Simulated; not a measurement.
**Rb2NaAlF6: one candidate structure**

Where does Rb2NaAlF6 go from the start given, structure listed in a database for this formula (Fm-3m, No. 225)?

Method: DFT r2SCAN, scalar-relativistic, plane waves, PAW.

### 1 The starting structure

Symmetry: Fm-3m, No. 225, cubic system. Conventional cell: a = 8.449 Å, b = 8.449 Å, c = 8.449 Å, α = 90.00°, β = 90.00°, γ = 90.00°. Rb (site symmetry -43m) has 12 F at 3.00 Å as nearest neighbours. Around Na (site symmetry m-3m) lie 6 F at 2.38 Å. Around Al (site symmetry m-3m) lie 6 F at 1.85 Å. F (site symmetry 4mm) has 1 Al at 1.85 Å and 1 Na at 2.38 Å as nearest neighbours.

Coordinates:

```cif
data_structure
_symmetry_space_group_name_H-M 'P 1'
_symmetry_Int_Tables_number 1
_cell_length_a 5.9745
_cell_length_b 5.9745
_cell_length_c 5.9745
_cell_angle_alpha 60.000
_cell_angle_beta 60.000
_cell_angle_gamma 60.000
_cell_volume 150.80
loop_
_atom_site_label
_atom_site_type_symbol
_atom_site_fract_x
_atom_site_fract_y
_atom_site_fract_z
_atom_site_occupancy
Rb1 Rb 0.75000 0.75000 0.75000 1
Rb2 Rb 0.25000 0.25000 0.25000 1
Na1 Na 0.50000 0.50000 0.50000 1
Al1 Al 0.00000 0.00000 0.00000 1
F1 F 0.78110 0.21890 0.21890 1
F2 F 0.21890 0.21890 0.78110 1
F3 F 0.21890 0.78110 0.78110 1
F4 F 0.21890 0.78110 0.21890 1
F5 F 0.78110 0.21890 0.78110 1
F6 F 0.78110 0.78110 0.21890 1
```

### 2 A first look at the start

Contents of input.yaml:

```yaml
crystal:
  lattice:
    - [0.0, 4.224639, 4.224639]
    - [4.224639, 0.0, 4.224639]
    - [4.224639, 4.224639, 0.0]
  atoms:
    - { symbol: Rb, position: [0.75, 0.75, 0.75] }
    - { symbol: Rb, position: [0.25, 0.25, 0.25] }
    - { symbol: Na, position: [0.5, 0.5, 0.5] }
    - { symbol: Al, position: [0.0, 0.0, 0.0] }
    - { symbol: F, position: [0.781097, 0.218903, 0.218903] }
    - { symbol: F, position: [0.218903, 0.218903, 0.781097] }
    - { symbol: F, position: [0.218903, 0.781097, 0.781097] }
    - { symbol: F, position: [0.218903, 0.781097, 0.218903] }
    - { symbol: F, position: [0.781097, 0.218903, 0.781097] }
    - { symbol: F, position: [0.781097, 0.781097, 0.218903] }
basis:
  ecutwfc: 500
kpoints:
  mp_grid: { grid: [4, 4, 4] }
hamiltonian:
  xc: r2scan
scf:
  occupations: { method: gaussian, width: 0.1 }
  lower_state_search: "off"
output:
  forces: true
  stress: true
  eigenvalues: true
```

Started as:

```sh
$ dft run input.yaml --threads 1 --pin off --max-ram 2560MiB --backend cpu --events-out ev --progress --plain --runs-dir out
```

Standard output (excerpt; [...] marks lines left out):

```text
[...]
SCF converged after 6 iterations
Free energy (F): -13460.670209 eV
[...]
E sigma→0 (E₀):  -13460.670209 eV
Fermi energy:    5.096681 eV
[...]
--- Forces (eV/Å), atoms counted from 1 ---
  atom   1  Rb     0.00000000     0.00000000    -0.00000000
  atom   2  Rb     0.00000000     0.00000000    -0.00000000
  atom   3  Na     0.00000000    -0.00000000    -0.00000000
  atom   4  Al    -0.00000000    -0.00000000    -0.00000000
  atom   5  F     -0.25362049    -0.00000000     0.00000000
  atom   6  F     -0.00000000     0.00000000    -0.25362049
  atom   7  F      0.25362049     0.00000000     0.00000000
  atom   8  F     -0.00000000    -0.25362049     0.00000000
[...]
--- Stress (GPa, compression-positive) ---
       -3.400880      -0.000000      -0.000000
       -0.000000      -3.400880      -0.000000
        0.000000       0.000000      -3.400880
  P = ⅓ Tr σ = -3.4009 GPa (-34.009 kbar)
--- Band table (eV; the first three rows and the last of 8) ---
[...]
```

Wall time 14 s (1 thread of Intel Xeon Platinum 8259CL at 2.50GHz (Skylake/Cascade Lake), shared host); peak memory 0.85 GiB.

The probe gives pressure -3.4 GPa, largest force 0.25 eV/Å, gap on this mesh 7.69 eV. By this gap the next run takes a mesh of 6×6×6 and a smearing of 0.02 eV.

(Part 1 of 4 ends here.)
